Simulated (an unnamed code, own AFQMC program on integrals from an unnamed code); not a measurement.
# AlGeH₂ (doublet): AFQMC on the coupled-cluster ladder at scale of all distances = 1.308, cc-pVDZ, part 2 of 2

unnamed code, Gaussian basis, and an in-house AFQMC program on its integrals; all values are calculated; cc-pVDZ, frozen cores. The steps go on from the part before.

## (9) CCSDT(Q) on UHF

in.yaml reads:

```yaml
crystal:
  periodic: [false, false, false]
  atoms:
    - {symbol: Ge, position_ang: [0.000000, 0.004340, 0.880322]}
    - {symbol: Al, position_ang: [0.000000, -0.096133, -2.193451]}
    - {symbol: H, position_ang: [0.000000, 1.771808, -0.527833]}
    - {symbol: H, position_ang: [0.000000, 0.488811, -4.198558]}
basis:
  gaussian: {orbitals: cc-pVDZ}
magnetization: {spin_polarized: true, initial_magnetization: 1}
correlation: {method: ccsdt_q, electrons: outside_noble_gas}
```

Run with:

```console
$ dft run in.yaml --threads 1 --pin off --events-out ev --progress --plain --max-ram 1382MiB
```

Output:

```text
Functional definition: HF
  name "HF"
  cite "Fock, Z. Phys. 61, 126 (1930) doi:10.1007/BF01340294"
  parent pbe
  exchange = exact_x
  correlation = 0
1062 factors; integrals over basis functions are off by at most 1.7e-7 eV
mean field evaluation 1: about -63082.2923 eV, gradient 7.0e0 eV
mean field evaluation 2: about -63082.3048 eV, gradient 7.0e0 eV
mean field evaluation 4: about -63083.2221 eV, gradient 1.3e0 eV
mean field evaluation 8: about -63083.2918 eV, gradient 2.8e-1 eV
mean field evaluation 16: about -63083.4058 eV, gradient 8.4e-2 eV
mean field evaluation 32: about -63083.4060 eV, gradient 2.2e-3 eV
mean field evaluation 64: about -63083.2393 eV, gradient 3.9e-1 eV
mean field evaluation 96: about -63083.2738 eV, gradient 1.7e-1 eV
mean field evaluation 128: about -63079.5088 eV, gradient 1.2e1 eV
mean field evaluation 160: about -63083.2538 eV, gradient 1.4e-1 eV
mean field evaluation 192: about -63082.4075 eV, gradient 7.8e-2 eV
mean field evaluation 224: about -63083.2647 eV, gradient 1.8e-1 eV
mean field evaluation 256: about -63083.3712 eV, gradient 8.1e-1 eV
mean field evaluation 288: about -63081.0584 eV, gradient 5.2e0 eV
mean field evaluation 320: about -63080.2575 eV, gradient 8.9e0 eV
mean field evaluation 352: about -63081.1641 eV, gradient 1.2e0 eV
mean field evaluation 384: about -63082.4070 eV, gradient 1.2e-2 eV
mean field evaluation 416: about -63083.2868 eV, gradient 1.4e0 eV
mean field evaluation 448: about -63083.3441 eV, gradient 3.1e-1 eV
mean field evaluation 480: about -63082.1863 eV, gradient 1.1e0 eV
mean field evaluation 512: about -63081.3626 eV, gradient 3.2e-1 eV
mean field evaluation 544: about -63080.8550 eV, gradient 6.8e0 eV
mean field evaluation 576: about -63082.0978 eV, gradient 3.2e-2 eV
mean field evaluation 608: about -63081.2540 eV, gradient 9.7e-1 eV
mean field evaluation 640: about -63080.7032 eV, gradient 6.1e-1 eV
mean field evaluation 672: about -63081.2959 eV, gradient 1.7e0 eV
mean field evaluation 704: about -63080.7895 eV, gradient 1.9e0 eV
mean field evaluation 736: about -63081.7728 eV, gradient 4.6e-1 eV
mean field evaluation 768: about -63080.0089 eV, gradient 3.5e0 eV
mean field evaluation 800: about -63081.0236 eV, gradient 1.8e0 eV
mean field evaluation 832: about -63081.3654 eV, gradient 2.3e0 eV
mean field evaluation 864: about -63079.8039 eV, gradient 6.7e0 eV
mean field evaluation 896: about -63082.4069 eV, gradient 2.4e-2 eV
mean field evaluation 928: about -63082.0980 eV, gradient 7.6e-4 eV
mean field evaluation 960: about -63081.1980 eV, gradient 1.1e0 eV
mean field evaluation 992: about -63080.8402 eV, gradient 5.9e0 eV
mean field evaluation 1024: about -63081.7913 eV, gradient 2.3e-1 eV
mean field evaluation 1056: about -63080.5856 eV, gradient 5.8e-2 eV
mean field evaluation 1088: about -63081.0115 eV, gradient 2.1e-4 eV
mean field evaluation 1120: about -63079.5882 eV, gradient 6.5e0 eV
mean field evaluation 1152: about -63080.3586 eV, gradient 3.0e-3 eV
mean field evaluation 1184: about -63081.5889 eV, gradient 6.5e-4 eV
mean field evaluation 1216: about -63081.2484 eV, gradient 1.8e-1 eV
mean field evaluation 1248: about -63083.0846 eV, gradient 1.7e0 eV
mean field evaluation 1280: about -63083.2737 eV, gradient 3.2e-1 eV
mean field evaluation 1312: about -63081.8042 eV, gradient 2.2e-6 eV
mean field -63083.40603156 eV, -2318.2724121914 hartree, gradient 8.3e-6 eV, S^2 1.254534; 31 other end points of the search recorded, 0 dependent functions left out
determinant -63083.40603156 eV, -2318.2724121914 hartree, with singles and doubles -63087.94644412 eV, -2318.4392692756 hartree
determinant -63082.40699442 eV, -2318.2356982539 hartree, with singles and doubles -63087.00127665 eV, -2318.4045350115 hartree
determinant -63082.09804024 eV, -2318.2243443969 hartree, with singles and doubles -63086.17743540 eV, -2318.3742594039 hartree
determinant -63081.80420162 eV, -2318.2135460268 hartree, with singles and doubles -63086.06107597 eV, -2318.3699832739 hartree
determinant -63081.58886835 eV, -2318.2056326751 hartree, with singles and doubles -63085.85845149 eV, -2318.3625369615 hartree
determinant -63081.47971926 eV, -2318.2016215201 hartree, with singles and doubles -63085.49223402 eV, -2318.3490787177 hartree
determinant -63081.36993056 eV, -2318.1975868598 hartree, with singles and doubles -63085.80880466 eV, -2318.3607124741 hartree
determinant -63081.33137637 eV, -2318.1961700195 hartree, with singles and doubles -63085.31964966 eV, -2318.3427363594 hartree
determinant -63081.24904622 eV, -2318.1931444424 hartree, with singles and doubles -63086.01506183 eV, -2318.3682922853 hartree
determinant -63081.14422594 eV, -2318.1892923681 hartree, with singles and doubles -63085.92878316 eV, -2318.3651216028 hartree
determinant -63081.01149799 eV, -2318.1844147058 hartree, with singles and doubles -63084.97156972 eV, -2318.3299446576 hartree
determinant -63080.84936708 eV, -2318.1784565049 hartree, with singles and doubles -63084.86760355 eV, -2318.3261239715 hartree
determinant -63080.71249358 eV, -2318.1734264964 hartree, with singles and doubles -63085.54434480 eV, -2318.3509937537 hartree
determinant -63080.58510064 eV, -2318.1687448924 hartree, with singles and doubles -63085.00534888 eV, -2318.3311860189 hartree
determinant -63080.35861616 eV, -2318.1604217409 hartree, with singles and doubles -63084.36406437 eV, -2318.3076192477 hartree
19 core orbitals not correlated: weight in the atoms' cores, before any rotation towards them, 1.000 or more for the frozen orbitals, at most 0.000 for the correlated occupied ones
reference -63083.40603156 eV, -2318.2724121914 hartree; 5, 4 occupied and 31, 32 virtual orbitals, 1062 factors
second order -3.25706555 eV of doubles, -0.00000000 eV of singles
cycle   1  -3.95646767 eV  change   -7.0e-1 eV  update   1.1e-1
cycle   2  -4.48743538 eV  change   -5.3e-1 eV  update   6.8e-2
cycle   3  -4.68163997 eV  change   -1.9e-1 eV  update   4.7e-2
cycle   4  -4.76894885 eV  change   -8.7e-2 eV  update   3.2e-2
cycle   5  -4.82132017 eV  change   -5.2e-2 eV  update   2.0e-2
cycle   6  -4.85375975 eV  change   -3.2e-2 eV  update   1.4e-2
cycle   7  -4.86045701 eV  change   -6.7e-3 eV  update   7.6e-3
cycle   8  -4.87280171 eV  change   -1.2e-2 eV  update   4.7e-3
cycle   9  -4.87620354 eV  change   -3.4e-3 eV  update   2.9e-3
cycle  10  -4.87457088 eV  change    1.6e-3 eV  update   1.9e-3
cycle  11  -4.87549447 eV  change   -9.2e-4 eV  update   1.3e-3
cycle  12  -4.87701374 eV  change   -1.5e-3 eV  update   8.9e-4
cycle  13  -4.87786510 eV  change   -8.5e-4 eV  update   5.1e-4
cycle  14  -4.87811227 eV  change   -2.5e-4 eV  update   3.1e-4
cycle  15  -4.87772863 eV  change    3.8e-4 eV  update   1.9e-4
cycle  16  -4.87768367 eV  change    4.5e-5 eV  update   1.1e-4
cycle  17  -4.87762022 eV  change    6.3e-5 eV  update   7.3e-5
cycle  18  -4.87762228 eV  change   -2.1e-6 eV  update   4.5e-5
cycle  19  -4.87764689 eV  change   -2.5e-5 eV  update   2.9e-5
cycle  20  -4.87765160 eV  change   -4.7e-6 eV  update   2.0e-5
cycle  21  -4.87764602 eV  change    5.6e-6 eV  update   1.3e-5
cycle  22  -4.87764398 eV  change    2.0e-6 eV  update   8.5e-6
cycle  23  -4.87764566 eV  change   -1.7e-6 eV  update   5.4e-6
cycle  24  -4.87765183 eV  change   -6.2e-6 eV  update   3.9e-6
cycle  25  -4.87765588 eV  change   -4.0e-6 eV  update   2.5e-6
cycle  26  -4.87765841 eV  change   -2.5e-6 eV  update   1.7e-6
cycle  27  -4.87766076 eV  change   -2.4e-6 eV  update   1.3e-6
cycle  28  -4.87766222 eV  change   -1.5e-6 eV  update   8.7e-7
cycle  29  -4.87766276 eV  change   -5.4e-7 eV  update   5.8e-7
perturbative correction -0.02518281 eV, -0.0009254511 hartree
Total energy: -63088.30887713 eV, -2318.4525884428 hartree
```

Run time: 99 s. Hardware: 1 thread of Intel Xeon Platinum 8259CL at 2.50GHz (Skylake/Cascade Lake), shared host; peak memory 0.28 GiB.

From the report: ⟨S²⟩ of the determinant 1.255 (pure doublet: 0.75); correlation -4.9028 eV; T1 0.088; largest double amplitude 0.16. The determinant is far from a pure spin state, so its energy mixes those of several spin states (harmless only where they are near-degenerate, as at dissociation).

## (10) Phaseless AFQMC, CISD trial on UHF

It reads the integrals that the CCSD(T) run on this determinant wrote.

Run with:

```console
$ afqmc ham --method phaseless --trial cisd --walkers 60 --populations 1 --least-time 40 --time-step 0.005 --steps-per-block 50 --equilibration-blocks 40 --max-blocks 300 --target-error 0.00072 --factor-cut 1e-05 --start spin_pure --seed 690 --release-times 0.24,0.51,0.99,1.62,2.4 --release-step 0.03 --release-every 4 --taylor-order 6
```

Output:

```text
orbitals 36  electrons 5 4  factors 254 of 595
reference energy -2318.27241121 Eh
CCSD correlation -0.16746145 Eh in 17 cycles, weight of the determinant in the CISD state 0.7563
energy of the start -2318.421079 Eh
 block  time / (1/Eh)  mean weight  energy / Eh
     1     0.250  1.0025  -2318.425176
     2     0.500  0.9993  -2318.428518
     3     0.750  0.9993  -2318.432174
     4     1.000  0.9997  -2318.435324
     5     1.250  1.0006  -2318.434313
     6     1.500  1.0011  -2318.435185
     7     1.750  1.0006  -2318.438192
     8     2.000  1.0014  -2318.442995
     9     2.250  0.9983  -2318.444862
    10     2.500  0.9993  -2318.446669
    17     4.250  1.0004  -2318.450109
    25     6.250  1.0028  -2318.449521
    33     8.250  0.9994  -2318.455720
    41    10.250  0.9986  -2318.447623
    49    12.250  0.9995  -2318.446905
    57    14.250  0.9981  -2318.449888
    65    16.250  1.0010  -2318.451363
    73    18.250  0.9987  -2318.452789
    81    20.250  1.0007  -2318.449654
    89    22.250  0.9994  -2318.453854
    97    24.250  1.0011  -2318.449300
   105    26.250  1.0002  -2318.454950
   113    28.250  0.9980  -2318.450149
   121    30.250  1.0002  -2318.449986
   129    32.250  1.0002  -2318.462618
   137    34.250  0.9986  -2318.452403
   145    36.250  1.0008  -2318.454433
   153    38.250  1.0015  -2318.458114
   161    40.250  0.9996  -2318.453732
   169    42.250  1.0005  -2318.462377
   177    44.250  1.0000  -2318.487013
   185    46.250  0.9973  -2318.450791
   193    48.250  1.0006  -2318.451049
   201    50.250  0.9976  -2318.449308
   209    52.250  1.0001  -2318.452655
   217    54.250  0.9999  -2318.451723
   225    56.250  0.9986  -2318.458194
   233    58.250  1.0000  -2318.450116
   241    60.250  0.9997  -2318.449108
   249    62.250  1.0014  -2318.456725
   257    64.250  0.9984  -2318.445505
   265    66.250  0.9994  -2318.445885
   273    68.250  1.0002  -2318.448746
   281    70.250  0.9963  -2318.452856
   289    72.250  0.9982  -2318.450585
   297    74.250  1.0005  -2318.449892
   305    76.250  1.0009  -2318.447644
   313    78.250  0.9988  -2318.452014
   321    80.250  0.9994  -2318.457485
   329    82.250  0.9999  -2318.449929
   337    84.250  1.0002  -2318.450873
blocks merged  error / Eh  count
     1  0.000332  300
     2  0.000440  150
     4  0.000550  75
     8  0.000658  37
    16  0.000765  18
    32  0.000928  9
released: time / (1/Eh)  energy / Eh  error  mean overlap
  0.24  -2318.452983  0.000831  1.0031
  0.51  -2318.452664  0.000710  1.0106
  0.99  -2318.452209  0.000716  1.0121
  1.62  -2318.451500  0.000805  1.0175
  2.40  -2318.452094  0.000884  1.0253
energy -2318.452721 +/- 0.000765 Eh
```

Energy -63088.3125 ± 0.0208 eV. Caveats: constraint bias not in the error. The error still grows with block length (0.0179 to 0.0253 eV), so the bar may be too small.

## (11) All levels side by side

On the UHF determinant, counted from CCSDT(Q) (a yardstick, not exact):

| level | energy (eV) | from CCSDT(Q) (kcal/mol) | statistical error (kcal/mol) |
| --- | --- | --- | --- |
| HF | -63083.4060 | +113.06 |  |
| MP2 | -63086.6630 | +37.95 |  |
| CCSD | -63087.9629 | +7.98 |  |
| CCSD(T) | -63088.1896 | +2.75 |  |
| CCSDT(Q) | -63088.3089 | 0.00 |  |
| Phaseless AFQMC, CISD trial, step 0.005, 60 walkers | -63088.3125 | -0.08 | 0.48 |

The functionals' totals stand on their own zeros and serve differences with other points: PBE -63130.632 eV; r2SCAN -63141.525 eV; PBE0 -63132.397 eV; B3LYP -63144.784 eV; wB97M-V -63138.828 eV; B2PLYP -63127.915 eV.

## (12) Results

This closing draws on all 2 parts.

| quantity | value |
| --- | --- |
| CCSD(T) on UHF from CCSDT(Q) | +2.75 kcal/mol |
| Phaseless AFQMC, CISD trial on UHF from CCSDT(Q) | -0.08 ± 0.48 kcal/mol |

On UHF the phaseless walk with the CISD trial lies -0.08 kcal/mol from CCSDT(Q), within three error bars. Error bars are statistical and leave out the constraint, the time step and what remains of the start.
